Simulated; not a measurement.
# BGeH (singlet): inputs that go wrong at angle Ge1–B2–H3 = 156.6°

1 input is run for BGeH (singlet) as typed; the log has to tell whether the result can be used and what must change.

Method: the settings change from run to run; program: unnamed code, Gaussian basis.

## Step 1: The geometry

The geometry derives from a PBE0/def2-TZVP stationary point (not a proven minimum). One angle is set to the value named; bond lengths are kept. No spin-orbit coupling is included. The filled d shell of Ge counts as core when cores are frozen.

3 atoms, charge 0, spin multiplicity 1.

Atoms are counted from 1 here; the program's logs count them from 0.

Bond lengths: Ge1–B2 1.963 Å, B2–H3 1.188 Å. Angles: Ge1–B2–H3 156.6°.

## Step 2: Input 1

in.yaml reads:

```yaml
crystal:
  periodic: [false, false, false]
  atoms:
    - {symbol: Ge, position_ang: [0.185062, 0.000000, 1.669075]}
    - {symbol: B, position_ang: [-0.212971, 0.000000, -0.252953]}
    - {symbol: H, position_ang: [0.027909, 0.000000, -1.416122]}
basis:
  gaussian: {orbitals: cc-pVTZ}
correlation: {active_space: {window: {electrons: 2, orbitals: 2}, states: [{multiplicity: 1, irrep: 12, weights: [1]}]}}
```

Run with:

```bash
$ dft run in.yaml --threads 1 --pin off --events-out ev --progress --plain --max-ram 2393MiB
```

Log:

```text
Functional definition: HF
  name "HF"
  cite "Fock, Z. Phys. 61, 126 (1930) doi:10.1007/BF01340294"
  parent pbe
  exchange = exact_x
  correlation = 0
the irreps are read with x along [1.000, -0.000, 0.000], y along [0.000, 0.000, -1.000] and z along [0.000, 1.000, 0.000] of the geometry given
979 factors; integrals over basis functions are off by at most 1.9e-7 eV
mean field evaluation 1: about -57157.9957 eV, gradient 1.0e1 eV
mean field evaluation 2: about -57158.0403 eV, gradient 1.0e1 eV
mean field evaluation 4: about -57158.7111 eV, gradient 1.9e0 eV
mean field evaluation 8: about -57158.7332 eV, gradient 3.0e-1 eV
mean field evaluation 16: about -57158.7363 eV, gradient 3.0e-6 eV
mean field evaluation 32: about -57158.7363 eV, gradient 1.6e-3 eV
mean field evaluation 64: about -57158.7342 eV, gradient 6.4e-1 eV
mean field evaluation 96: about -57158.7354 eV, gradient 4.0e-2 eV
mean field evaluation 128: about -57158.1021 eV, gradient 1.0e1 eV
mean field -57158.73629529 eV, -2100.5448152688 hartree, gradient 5.5e-6 eV, S^2 0.000000; 8 other end points of the search recorded, 0 dependent functions left out
reference -57158.73625026 eV, -2100.5448136139 hartree; 19, 19 occupied and 68, 68 virtual orbitals, 979 factors
Error: the irrep 12 is not accepted for these orbitals, which take A', A'', or 1 to 2
```

Wall time 12 s (1 thread of Intel Xeon Platinum 8259CL at 2.50GHz, shared host).

**Diagnosis.** The run stopped with an error. The symmetry label isn't in the molecule's group. Fix: name an irrep that the log lists.

## Step 3: How the runs ended

```
input                level                ended                                             cause  time
    1  CASSCF(2,2)/cc-pVTZ  stopped by an error  the symmetry label isn't in the molecule's group  12 s
```

1 stopped by an error.
